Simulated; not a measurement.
# KCNO: a listed cell, distorted in several ways, part 2 of 2

Aim: see how energy, forces, stress and gap of KCNO answer to further strains and shifts. Nothing is relaxed unless a step says so.

DFT PBE, scalar-relativistic, plane waves, PAW. Earlier steps stand in the parts before.

## Step 4: Back to a minimum

Input file input.yaml:

```yaml
crystal:
  lattice:
    - [0.0057157468, 4.2086805833, 4.3455135993]
    - [3.5684815505, 0.0047528295, 4.3455135993]
    - [3.5741972973, 4.2134334128, 0.0]
  atoms:
    - { symbol: K, position: [0.2474493164, 0.2474493164, 0.2525506836] }
    - { symbol: K, position: [0.7525506836, 0.7525506836, 0.7474493164] }
    - { symbol: C, position: [0.0, 0.0, 0.0] }
    - { symbol: C, position: [0.5, 0.5, 0.5] }
    - { symbol: "N", position: [0.3694625513, 0.3694625513, 0.6305374487] }
    - { symbol: "N", position: [0.6305374487, 0.6305374487, 0.3694625513] }
    - { symbol: O, position: [0.8548246097, 0.1451753903, 0.8707893784] }
    - { symbol: O, position: [0.1451753903, 0.8548246097, 0.1292106216] }
basis:
  ecutwfc: 420
kpoints:
  mp_grid: { grid: [6, 6, 6] }
hamiltonian:
  xc: pbe
scf:
  occupations: { method: gaussian, width: 0.02 }
output:
  forces: true
  stress: true
  eigenvalues: true
relax:
  adjacent_minimum: "off"
  f_tol: 0.02
  max_steps: 40
  cell: { stress_tol: 0.1 }
```

Run with:

```sh
$ dft run input.yaml --threads 1 --pin off --max-ram 2560MiB --backend cpu --events-out ev --progress --plain --runs-dir out
```

Log:

```text
Warning: RAYON_NUM_THREADS=1 ignored (pool sized by the plan → 1); use --threads N
Engine: dft, aarch64-unknown-linux-gnu
Pseudopotentials: kind: paw
Pseudopotential: K, paw, valence charge 9, recommended cutoff 420 eV (normal), K.paw
Pseudopotential: C, paw, valence charge 4, recommended cutoff 420 eV (normal), C.paw
Pseudopotential: N, paw, valence charge 5, recommended cutoff 420 eV (normal), N.paw
Pseudopotential: O, paw, valence charge 6, recommended cutoff 420 eV (normal), O.paw
Functional definition: PBE
  parameter kappa = 0.804
  parameter beta = 0.06672455060314922
  exchange = pbe_x(kappa = kappa, mu = beta*pi^2/3)
  correlation = pbe_c(beta = beta)
Crystal: 8 atoms, lattice volume = 130.527 Å³
Basis set: ecut = 420 eV, 2547 PW (Γ), exchange–correlation on 90×80×80 points (8 copies of the dense FFT grid, shifted against one another)
Bands: 32, of which v1, the nominal top of the filled ones, is band 24 counted from 1 (23 counted from 0)
Symmetry: 4 space group operations
Space group: C2/m (ITA 12), of the structure as read, at distance tolerance 5.1e-5 Å
k-points: 68 of 216
Non-local potential: K, projectors of the file, l = 0: 3, l = 1: 2, l = 2: 2
Non-local potential: C, projectors of the file, l = 0: 2, l = 1: 2, l = 2: 1
Non-local potential: N, projectors of the file, l = 0: 2, l = 1: 2, l = 2: 1
Non-local potential: O, projectors of the file, l = 0: 2, l = 1: 2, l = 2: 1
PAW form: soft (Blöchl's): semilocal exchange-correlation on the pseudo side does not see the compensation charge
PAW one-centre angular grid: K, 110 points (default); XC on 64 Gauss nodes
PAW one-centre angular grid: C, 110 points (default); XC on 64 Gauss nodes
PAW one-centre angular grid: N, 110 points (default); XC on 64 Gauss nodes
PAW one-centre angular grid: O, 110 points (default); XC on 64 Gauss nodes
Initial density: superposition of atomic densities (neutral atoms: chi_scale 0, normalization atom), corrected by the library's trained network
Initial wavefunctions: pseudopotential atomic-orbital guess
Functional: x = pbe(κ = 0.804, μ = 0.2195149727645171), c = pbe(β = 0.06672455060314922)
SCF iter   1: F=—  HF=-5480.198516 eV  |F-HF|=—  |Δ(HF+E_count)|=         —  Δρ=1.01e-2  dr2=1.70e-1  ethr=1.77e-3  ⟨swp⟩=7.4  Hψ=11191  notcnv=0  defer=3
preconditioner: auto → Resta (q_TF=auto, 2.309 Å⁻¹)  ε∞=3.1  [insulator: Δε(μ)=2.359 eV  Ē_g=14.306 eV  σ=0.020 eV  W_gap=1.00  n_scr=24 (ndim 8)  ℏωp=20.6 eV  f_vac=0.057  D(μ)=0.00/eV (n_scr^D=0)  ε∞_Penn≈3.1]
SCF iter   2: F=—  HF=-5480.161797 eV  |F-HF|=—  |Δ(HF+E_count)|=   3.67e-2  Δρ=4.09e-3  dr2=2.40e-2  ethr=3.54e-4  ⟨swp⟩=2.2  Hψ=4514  notcnv=0  defer=201
SCF iter   3: F=—  HF=-5480.158263 eV  |F-HF|=—  |Δ(HF+E_count)|=   3.53e-3  Δρ=2.10e-3  dr2=8.09e-3  ethr=5.00e-5  ⟨swp⟩=2.3  Hψ=3150  notcnv=0  defer=204
SCF iter   4: F=—  HF=-5480.157095 eV  |F-HF|=—  |Δ(HF+E_count)|=   1.17e-3  Δρ=6.52e-4  dr2=8.29e-4  ethr=1.69e-5  ⟨swp⟩=2.1  Hψ=3311  notcnv=0  defer=204
SCF iter   5: F=—  HF=-5480.157064 eV  |F-HF|=—  |Δ(HF+E_count)|=   3.07e-5  Δρ=3.42e-4  dr2=1.38e-4  ethr=1.73e-6  ⟨swp⟩=2.0  Hψ=4301  notcnv=0  defer=204
SCF iter   6: F=—  HF=-5480.157068 eV  |F-HF|=—  |Δ(HF+E_count)|=   3.31e-6  Δρ=9.49e-5  dr2=7.56e-6  ethr=2.88e-7  ⟨swp⟩=2.0  Hψ=3332  notcnv=0  defer=204
SCF iter   7: F=—  HF=-5480.157160 eV  |F-HF|=—  |Δ(HF+E_count)|=   9.28e-5  Δρ=1.68e-5  dr2=4.16e-7  ethr=1.58e-8  ⟨swp⟩=3.0  Hψ=3665  notcnv=0  defer=204
SCF iter   8: F=-5480.157161 eV  HF=-5480.157161 eV  |F-HF|=4.81e-8  |Δ(HF+E_count)|=   2.54e-7  Δρ=4.89e-6  dr2=3.88e-8  ethr=2.08e-10  ⟨swp⟩=11.7  Hψ=10807  notcnv=0
SCF 1 converged in 8 iterations: F = -5480.157161 eV  dr2 = 3.88e-8
relax step   1: F+E_penalty+E_count = -5480.15716074 eV  Δ(F+E_penalty+E_count) = +0.000e0 eV  max|allowed force component| = 1.246e1 eV/Å  Δτ_max = 0.0000 Å  P = +12.737 GPa  Ω = 130.527 Å³  (8 SCF iters, dr2 threshold 1.00e-7 eV, accepted)
Crystal: 8 atoms, lattice volume = 130.315 Å³
Basis set: ecut = 420 eV, 2539 PW (Γ), exchange–correlation on 90×80×80 points (8 copies of the dense FFT grid, shifted against one another)
Initial density: handed on by an earlier stage of this run
Initial wavefunctions: those handed on with the density
iter 1 solved again at ethr=1.66e-3 eV; its pass at ethr=3.10e-3 eV (dr2=7.99e-1 eV) is discarded
SCF iter   1: F=—  HF=-5481.645617 eV  |F-HF|=—  |Δ(HF+E_count)|=         —  Δρ=2.28e-2  dr2=8.02e-1  ethr=1.66e-3  ⟨swp⟩=1.2  Hψ=11740  notcnv=0
preconditioner: auto → Resta (q_TF=auto, 2.310 Å⁻¹)  ε∞=3.2  [insulator: Δε(μ)=1.669 eV  Ē_g=13.778 eV  σ=0.020 eV  W_gap=1.00  n_scr=24 (ndim 8)  ℏωp=20.6 eV  f_vac=0.070  D(μ)=0.00/eV (n_scr^D=0)  ε∞_Penn≈3.2]
SCF iter   2: F=—  HF=-5481.416641 eV  |F-HF|=—  |Δ(HF+E_count)|=   2.29e-1  Δρ=7.20e-3  dr2=4.40e-2  ethr=1.66e-3  ⟨swp⟩=3.1  Hψ=4613  notcnv=0  defer=18
SCF iter   3: F=—  HF=-5481.408155 eV  |F-HF|=—  |Δ(HF+E_count)|=   8.49e-3  Δρ=2.39e-3  dr2=4.38e-3  ethr=9.18e-5  ⟨swp⟩=2.8  Hψ=4513  notcnv=0  defer=163
SCF iter   4: F=—  HF=-5481.407645 eV  |F-HF|=—  |Δ(HF+E_count)|=   5.10e-4  Δρ=1.05e-3  dr2=7.47e-4  ethr=9.13e-6  ⟨swp⟩=2.0  Hψ=3665  notcnv=0  defer=167
SCF iter   5: F=—  HF=-5481.407689 eV  |F-HF|=—  |Δ(HF+E_count)|=   4.48e-5  Δρ=3.74e-4  dr2=1.25e-4  ethr=1.56e-6  ⟨swp⟩=2.0  Hψ=2166  notcnv=0  defer=167
SCF iter   6: F=—  HF=-5481.407688 eV  |F-HF|=—  |Δ(HF+E_count)|=   1.30e-6  Δρ=8.78e-5  dr2=9.23e-6  ethr=2.61e-7  ⟨swp⟩=2.8  Hψ=3381  notcnv=0  defer=167
SCF iter   7: F=—  HF=-5481.407690 eV  |F-HF|=—  |Δ(HF+E_count)|=   1.63e-6  Δρ=5.23e-5  dr2=2.82e-6  ethr=1.92e-8  ⟨swp⟩=2.0  Hψ=3465  notcnv=0  defer=167
SCF iter   8: F=-5481.407689 eV  HF=-5481.407689 eV  |F-HF|=1.01e-8  |Δ(HF+E_count)|=   4.62e-7  Δρ=8.72e-6  dr2=9.19e-8  ethr=1.67e-9  ⟨swp⟩=9.9  Hψ=10758  notcnv=0
SCF 2 converged in 8 iterations: F = -5481.407689 eV  dr2 = 9.19e-8
relax step   2: F+E_penalty+E_count = -5481.40768923 eV  Δ(F+E_penalty+E_count) = -1.251e0 eV  max|allowed force component| = 1.106e0 eV/Å  Δτ_max = 0.0939 Å  P = +1.703 GPa  Ω = 130.315 Å³  energy of the carried Pulay correction = +5.656e-4 eV  (8 SCF iters, dr2 threshold 8.00e-7 eV, accepted)
Crystal: 8 atoms, lattice volume = 134.687 Å³
Basis set: ecut = 420 eV, 2629 PW (Γ), exchange–correlation on 90×80×80 points (8 copies of the dense FFT grid, shifted against one another)
iter 1 solved again at ethr=7.23e-5 eV; its pass at ethr=3.10e-3 eV (dr2=3.47e-2 eV) is discarded
SCF iter   1: F=—  HF=-5481.426407 eV  |F-HF|=—  |Δ(HF+E_count)|=         —  Δρ=4.72e-3  dr2=3.49e-2  ethr=7.23e-5  ⟨swp⟩=2.5  Hψ=11471  notcnv=0
preconditioner: auto → Resta (q_TF=auto, 2.297 Å⁻¹)  ε∞=3.2  [insulator: Δε(μ)=1.915 eV  Ē_g=13.793 eV  σ=0.020 eV  W_gap=1.00  n_scr=26 (ndim 8)  ℏωp=20.2 eV  f_vac=0.077  D(μ)=0.00/eV (n_scr^D=0)  ε∞_Penn≈3.2]
SCF iter   2: F=—  HF=-5481.416259 eV  |F-HF|=—  |Δ(HF+E_count)|=   1.01e-2  Δρ=1.98e-3  dr2=5.02e-3  ethr=7.23e-5  ⟨swp⟩=2.3  Hψ=4107  notcnv=0
SCF iter   3: F=—  HF=-5481.414882 eV  |F-HF|=—  |Δ(HF+E_count)|=   1.38e-3  Δρ=7.79e-4  dr2=1.29e-3  ethr=1.05e-5  ⟨swp⟩=2.0  Hψ=4009  notcnv=0
SCF iter   4: F=—  HF=-5481.414573 eV  |F-HF|=—  |Δ(HF+E_count)|=   3.09e-4  Δρ=3.07e-4  dr2=1.78e-4  ethr=2.68e-6  ⟨swp⟩=2.0  Hψ=3523  notcnv=0
SCF iter   5: F=—  HF=-5481.414645 eV  |F-HF|=—  |Δ(HF+E_count)|=   7.21e-5  Δρ=1.16e-4  dr2=1.68e-5  ethr=3.71e-7  ⟨swp⟩=2.2  Hψ=3666  notcnv=0  defer=2
SCF iter   6: F=—  HF=-5481.414650 eV  |F-HF|=—  |Δ(HF+E_count)|=   4.79e-6  Δρ=7.61e-5  dr2=6.13e-6  ethr=3.50e-8  ⟨swp⟩=2.0  Hψ=3336  notcnv=0  defer=2
SCF iter   7: F=-5481.414650 eV  HF=-5481.414650 eV  |F-HF|=1.87e-7  |Δ(HF+E_count)|=   4.75e-7  Δρ=1.27e-5  dr2=2.37e-7  ethr=1.67e-9  ⟨swp⟩=6.2  Hψ=11066  notcnv=0
SCF 3 converged in 7 iterations: F = -5481.414650 eV  dr2 = 2.37e-7
relax step   3: F+E_penalty+E_count = -5481.41464994 eV  Δ(F+E_penalty+E_count) = -6.961e-3 eV  max|allowed force component| = 2.368e-1 eV/Å  Δτ_max = 0.0273 Å  P = -0.135 GPa  Ω = 134.687 Å³  energy of the carried Pulay correction = -1.094e-2 eV  (7 SCF iters, dr2 threshold 8.00e-7 eV, accepted)
[... 11 lines left out ...]
relax step   4: F+E_penalty+E_count = -5481.42089060 eV  Δ(F+E_penalty+E_count) = -6.241e-3 eV  max|allowed force component| = 5.705e-2 eV/Å  Δτ_max = 0.0122 Å  P = -0.012 GPa  Ω = 133.345 Å³  energy of the carried Pulay correction = -7.450e-3 eV  (6 SCF iters, dr2 threshold 8.00e-7 eV, accepted)
[... 10 lines left out ...]
relax step   5: F+E_penalty+E_count = -5481.42189836 eV  Δ(F+E_penalty+E_count) = -1.008e-3 eV  max|allowed force component| = 1.262e-2 eV/Å  Δτ_max = 0.0035 Å  P = +0.018 GPa  Ω = 133.042 Å³  energy of the carried Pulay correction = -6.656e-3 eV  (5 SCF iters, dr2 threshold 2.03e-7 eV, accepted)
[... 10 lines left out ...]
relax step   6: F+E_penalty+E_count = -5481.42888012 eV  Δ(F+E_penalty+E_count) = -6.982e-3 eV  max|allowed force component| = 1.126e-2 eV/Å  Δτ_max = 0.0000 Å  P = +0.092 GPa  Ω = 133.042 Å³  stress off target by 1.33e-1 GPa  SCF on the basis re-selected at this cell (its energy is not comparable with the rows above)  (6 SCF iters)
[... 11 lines left out ...]
relax step   7: F+E_penalty+E_count = -5481.42801717 eV  Δ(F+E_penalty+E_count) = +8.629e-4 eV  max|allowed force component| = 4.402e-3 eV/Å  Δτ_max = 0.0008 Å  P = +0.019 GPa  Ω = 133.413 Å³  energy of the carried Pulay correction = -1.041e-3 eV  (5 SCF iters, dr2 threshold 4.43e-8 eV, accepted)
iter 1 solved again at ethr=3.93e-8 eV; its pass at ethr=3.10e-3 eV (dr2=1.88e-5 eV) is discarded
SCF iter   1: F=—  HF=-5481.428891 eV  |F-HF|=—  |Δ(HF+E_count)|=         —  Δρ=2.91e-5  dr2=1.20e-7  ethr=3.93e-8  ⟨swp⟩=4.0  Hψ=18045  notcnv=0
preconditioner: auto → Resta (q_TF=auto, 2.301 Å⁻¹)  ε∞=3.2  [insulator: Δε(μ)=2.068 eV  Ē_g=13.843 eV  σ=0.020 eV  W_gap=1.00  n_scr=26 (ndim 8)  ℏωp=20.3 eV  f_vac=0.066  D(μ)=0.00/eV (n_scr^D=0)  ε∞_Penn≈3.2]
SCF iter   2: F=—  HF=-5481.429078 eV  |F-HF|=—  |Δ(HF+E_count)|=   1.87e-4  Δρ=1.48e-5  dr2=3.43e-8  ethr=2.50e-10  ⟨swp⟩=2.0  Hψ=3651  notcnv=0
SCF iter   3: F=—  HF=-5481.429083 eV  |F-HF|=—  |Δ(HF+E_count)|=   5.45e-6  Δρ=2.16e-6  dr2=4.81e-9  ethr=7.14e-11  ⟨swp⟩=2.3  Hψ=3509  notcnv=0
SCF iter   4: F=—  HF=-5481.429083 eV  |F-HF|=—  |Δ(HF+E_count)|=   2.19e-8  Δρ=7.33e-7  dr2=7.98e-10  ethr=1.00e-11  ⟨swp⟩=2.0  Hψ=3672  notcnv=0
SCF iter   5: F=-5481.429083 eV  HF=-5481.429083 eV  |F-HF|=7.89e-10  |Δ(HF+E_count)|=  9.10e-10  Δρ=2.49e-7  dr2=1.06e-10  ethr=1.00e-12  ⟨swp⟩=4.7  Hψ=7812  notcnv=0
SCF 8 converged in 5 iterations: F = -5481.429083 eV  dr2 = 1.06e-10
relax step   8: F+E_penalty+E_count = -5481.42908326 eV  Δ(F+E_penalty+E_count) = -1.066e-3 eV  max|allowed force component| = 4.394e-3 eV/Å  Δτ_max = 0.0000 Å  P = +0.026 GPa  Ω = 133.413 Å³  stress off target by 5.55e-2 GPa  SCF on the basis re-selected at this cell (its energy is not comparable with the rows above)  (5 SCF iters)
basis re-selected at this cell: Δ(F+E_penalty+E_count) = -1.066e-3 eV, ΔP = +0.007 GPa vs the last step (what re-selecting the basis moved, of the pressure what is left beyond the Pulay correction that the steps carried, after the strain that the cell walked since its last selection, with what the two solves' SCF thresholds leave and, on support functions, any second-order correction that the steps lacked; it is no measure of the basis error at this ecutwfc). This SCF's stress stands 5.55e-2 GPa from its target on what of the cell is left free (relax.cell.stress_tol is 1.00e-1 GPa) and its largest allowed force component is 4.39e-3 eV/Å (relax.f_tol is 2.00e-2 eV/Å): within both
SCF converged after 5 iterations
Free energy (F): -5481.429083 eV
Harris-Foulkes:  -5481.429083 eV  (|F-HF|=7.89e-10)
Internal energy: -5481.429083 eV  (E = F + TS)
E sigma→0 (E₀):  -5481.429083 eV
Fermi energy:    5.333326 eV
--- Per-component energies (eV) ---
  E_band       = -377.986277
  E_kinetic    = 1292.602350
  E_local      = -2884.036652  (includes V_loc(G=0)·N_el)
  E_nonlocal   = 270.174588
  E_hartree    = 953.709840
  E_xc         = -629.486965
  E_vxc        = -782.959841  (∫ρ·V_xc dr)
  E_paw        = -2333.160261  (= ΣΔE_a)
  E_vpaw       = -181.191537  (= ΣTr[D̂ρ^β])
  E_aug_tail   = 0.005090  (compensation charges beyond the density's cutoff)
  E_ewald      = -2151.237073
  E_smearing   = -0.000000  (= −TS)
  E_closure    = -0.000000  (closes the sum)
  Σ components = -5481.429083   (vs F -5481.429083, Δ=0.00e0)
--- Forces (eV/Å), atoms counted from 1 ---
  atom   1  K      0.00000000     0.00000000     0.00118912
  atom   2  K      0.00000000    -0.00000000    -0.00118912
  atom   3  C      0.00000000     0.00000000     0.00000000
  atom   4  C      0.00000000     0.00000000     0.00000000
  atom   5  N      0.00000000     0.00000000     0.00439400
  atom   6  N      0.00000000    -0.00000000    -0.00439400
  atom   7  O      0.00058221    -0.00055005    -0.00000000
  atom   8  O     -0.00058221     0.00055005     0.00000000
  max |Σ_I F_I| component: 8.67e-19 eV/Å
--- Stress (GPa, compression-positive) ---
        0.052245      -0.010433       0.000000
       -0.010433       0.022479       0.000000
        0.000000       0.000000       0.004523
  P = ⅓ Tr σ = 0.0264 GPa (0.264 kbar)
--- Band table (eV; the first three rows and the last of 68) ---
  k-point 0: bands = ["-25.5425", "-25.4894", "-21.8169", "-20.8568", "-12.7136", "-10.7134", "-9.2748", "-9.1430", "-9.1069", "-8.9714", "-8.9283", "-8.8585", "-6.7007", "-5.5424", "-5.3802", "-5.3164", "-1.8906", "-1.8221", "-0.6212", "0.3070", "0.3599", "0.8840", "4.0287", "4.1569", "6.3674", "6.9097", "6.9549", "9.6656", "10.5945", "10.9325", "11.1230", "11.5180"]
  k-point 1: bands = ["-25.5386", "-25.4927", "-21.8179", "-20.8571", "-12.7186", "-10.7215", "-9.2459", "-9.1447", "-9.1127", "-8.9578", "-8.9283", "-8.8845", "-6.6886", "-5.5276", "-5.3805", "-5.3235", "-1.8944", "-1.8322", "-0.5583", "0.2821", "0.3476", "0.8598", "4.0300", "4.1257", "6.6573", "6.8599", "6.9395", "9.7780", "10.3985", "10.5853", "11.0051", "11.5688"]
  k-point 2: bands = ["-25.5282", "-25.5017", "-21.8201", "-20.8577", "-12.7289", "-10.7358", "-9.1772", "-9.1456", "-9.1138", "-8.9619", "-8.9448", "-8.9145", "-6.6616", "-5.5017", "-5.3860", "-5.3323", "-1.9137", "-1.8428", "-0.4186", "0.2187", "0.3315", "0.8221", "3.9857", "4.1028", "6.7628", "6.9252", "7.3796", "9.7201", "9.9304", "10.1819", "11.0372", "11.2190"]
  k-point 67: bands = ["-25.5350", "-25.4930", "-21.8253", "-20.8582", "-12.7290", "-10.6925", "-9.2861", "-9.2028", "-9.0495", "-9.0034", "-8.9288", "-8.8384", "-6.5779", "-5.4601", "-5.4017", "-5.3662", "-2.0133", "-1.8901", "-0.4380", "0.2735", "0.3616", "0.6913", "4.1560", "4.2992", "6.6377", "6.8835", "7.4882", "9.9098", "10.1973", "10.3931", "10.5204", "10.6400"]
--- Relaxed structure (6 steps of the walk, 6 accepted, 2 SCFs on fresh bases) ---
  F+E_penalty+E_count = -5481.42908326 eV   max|allowed force component| = 4.394e-3 eV/Å   (the final SCF, on the basis selected at the relaxed cell)
  cell:  # Å, volume = 133.4134 Å³
    - [0.0022604155613959805, 4.22747237361014, 4.399820196478973]
    - [3.586358600405198, 0.001820045211202336, 4.399820196478973]
    - [3.5886190159665943, 4.229292418821342, -9.068187064012301e-18]
  atoms:
    - { symbol: K, position: [0.24988324847983157, 0.2498832484798317, 0.25011675152016827] }
    - { symbol: K, position: [0.7501167515201681, 0.7501167515201682, 0.7498832484798319] }
    - { symbol: C, position: [1.9336188104706558e-19, 1.933618810470656e-19, -1.9336188104706558e-19] }
    - { symbol: C, position: [0.4999999999999999, 0.49999999999999994, 0.5] }
    - { symbol: N, position: [0.3581907027888475, 0.35819070278884757, 0.6418092972111522] }
    - { symbol: N, position: [0.6418092972111523, 0.6418092972111523, 0.35819070278884757] }
    - { symbol: O, position: [0.8616916165802958, 0.13830838341970403, 0.8616767259105461] }
    - { symbol: O, position: [0.13830838341970414, 0.8616916165802957, 0.1383232740894541] }
```

Run time: 2.4 min. Hardware: 1 thread of Arm Neoverse V1, shared host; peak memory 0.53 GiB.

Relaxation path:

| step | E - E(step 1) (eV/cell) | largest force component (eV/Å) | pressure (GPa) | volume (Å³) |
| --- | --- | --- | --- | --- |
| 1 | 0.0000 | 12.4566 | 12.74 | 130.53 |
| 2 | -1.2505 | 1.1065 | 1.70 | 130.32 |
| 3 | -1.2575 | 0.2368 | -0.13 | 134.69 |
| 4 | -1.2637 | 0.0570 | -0.01 | 133.35 |
| 5 | -1.2647 | 0.0126 | 0.02 | 133.04 |
| 6 | -1.2717 | 0.0113 | 0.09 | 133.04 |
| 7 | -1.2709 | 0.0044 | 0.02 | 133.41 |
| 8 | -1.2719 | 0.0044 | 0.03 | 133.41 |

Step 1 is the start. Steps 6, 8 each repeat the geometry before them on a plane-wave basis chosen anew, so the energy can jump there without any move.

Lengths and angles in the start's conventional setting:

|  | before | after | change |
| --- | --- | --- | --- |
| a (Å) | 7.137 | 7.173 | +0.5 % |
| b (Å) | 8.691 | 8.800 | +1.2 % |
| c (Å) | 5.511 | 5.541 | +0.6 % |
| β (°) | 130.20 | 130.27 | +0.1 % |
| volume (Å³/atom) | 16.32 | 16.68 | +2.2 % |
| shortest distance (Å) | 1.135 | 1.169 | +3.1 % |
| space group (0.01 Å) | C2/m | Fmmm | changed |

The run keeps the 4 symmetry operations of the start, so it could not have lowered the symmetry.

## Step 5: Variant: xc_grid 2, mp_grid.shift [0.5, 0.5, 0.5]

Input file input.yaml:

```yaml
crystal:
  lattice:
    - [0.0022604156, 4.2274723736, 4.3998201965]
    - [3.5863586004, 0.0018200452, 4.3998201965]
    - [3.588619016, 4.2292924188, 0.0]
  atoms:
    - { symbol: K, position: [0.2498832485, 0.2498832485, 0.2501167515] }
    - { symbol: K, position: [0.7501167515, 0.7501167515, 0.7498832485] }
    - { symbol: C, position: [0.0, 0.0, 0.0] }
    - { symbol: C, position: [0.5, 0.5, 0.5] }
    - { symbol: "N", position: [0.3581907028, 0.3581907028, 0.6418092972] }
    - { symbol: "N", position: [0.6418092972, 0.6418092972, 0.3581907028] }
    - { symbol: O, position: [0.8616916166, 0.1383083834, 0.8616767259] }
    - { symbol: O, position: [0.1383083834, 0.8616916166, 0.1383232741] }
basis:
  ecutwfc: 420
  xc_grid: 2
kpoints:
  mp_grid: { grid: [6, 6, 6], shift: [0.5, 0.5, 0.5] }
hamiltonian:
  xc: pbe
scf:
  occupations: { method: gaussian, width: 0.02 }
output:
  forces: true
  eigenvalues: true
  stress: true
```

Run with:

```sh
$ dft run input.yaml --threads 1 --pin off --max-ram 2560MiB --backend cpu --events-out ev --progress --plain --runs-dir out
```

Log, cut to the lines that bear on the results:

```text
Warning: crystal.symmetry: narrowed to the stabiliser of the k-point mesh — unitary ops 4 → 2; excluded 2 operations that carry a point of the 6×6×6 mesh (shift [0.5, 0.5, 0.5]) off the mesh (the run samples exactly the mesh kpoints.mp_grid names, as under crystal.symmetry.detect: false, [...]
Warning: RAYON_NUM_THREADS=1 ignored (pool sized by the plan → 1); use --threads N
[...]
Pseudopotentials: kind: paw
Pseudopotential: K, paw, valence charge 9, recommended cutoff 420 eV (normal), K.paw
Pseudopotential: C, paw, valence charge 4, recommended cutoff 420 eV (normal), C.paw
[...]
  atom   2  K      0.00000145    -0.00000438    -0.00118951
  atom   3  C      0.00000000     0.00000000     0.00000000
  atom   4  C      0.00000000     0.00000000     0.00000000
  atom   5  N     -0.00000071    -0.00001713     0.00433500
  atom   6  N      0.00000071     0.00001713    -0.00433500
  atom   7  O      0.00060498    -0.00059585    -0.00000945
  atom   8  O     -0.00060498     0.00059585     0.00000945
[...]
--- Stress (GPa, compression-positive) ---
        0.052724      -0.010664       0.000693
       -0.010664       0.022401       0.000079
        0.000693       0.000079       0.005345
  P = ⅓ Tr σ = 0.0268 GPa (0.268 kbar)
--- Band table (eV; the first three rows and the last of 108) ---
[...]
```

It took 27 s on 1 thread of Arm Neoverse V1, shared host; peak memory 0.6 GiB.

```csv
run,ending,energy change,pressure (GPa),gap (eV),force (eV/Å),cycles,time
step 4,converged,0,0.0,2.07,0.00,-,2.4 min
variant,converged,0.0 meV/atom,0.0,2.16,0.00,8,27 s
```

Changing the k-point mesh moves the energy by 0.0 meV/atom, and the gap on the mesh goes from 2.07 to 2.16 eV. The energy is not variational in the mesh, so the sign tells nothing. A gap read on a mesh depends on which points the mesh holds, and a coarse mesh shifts the density too.

## Step 6: All points side by side

This closing draws on all 2 parts.

| step | case | energy (meV/atom) | pressure (GPa) | largest force (eV/Å) | gap on the mesh (eV) |
| --- | --- | --- | --- | --- | --- |
|  | listed cell, run earlier | 0 | -0.9 | 0.62 | 2.00 |
| 2 | a change within a subgroup | +157.8 | 12.7 | 12.46 | 2.06 |
| 4 | relaxed from the step before | -1.2 | 0.0 | 0.00 | 2.07 |

Energies are counted from the listed cell, with the smearing taken to zero. 

What this shows: The listed cell carries -0.9 GPa and forces up to 0.62 eV/Å at this level, so it is not this functional's equilibrium. The lowest comparable point ties with the listed cell within 3 meV/atom. The costliest is step 2, at 158 meV/atom. Relaxing from the distorted cell (step 4) gains 159 meV/atom and ends in space group Fmmm.

These are semilocal Kohn-Sham gaps, which aren't the measured quantity. Such gaps usually fall short of the measured ones.
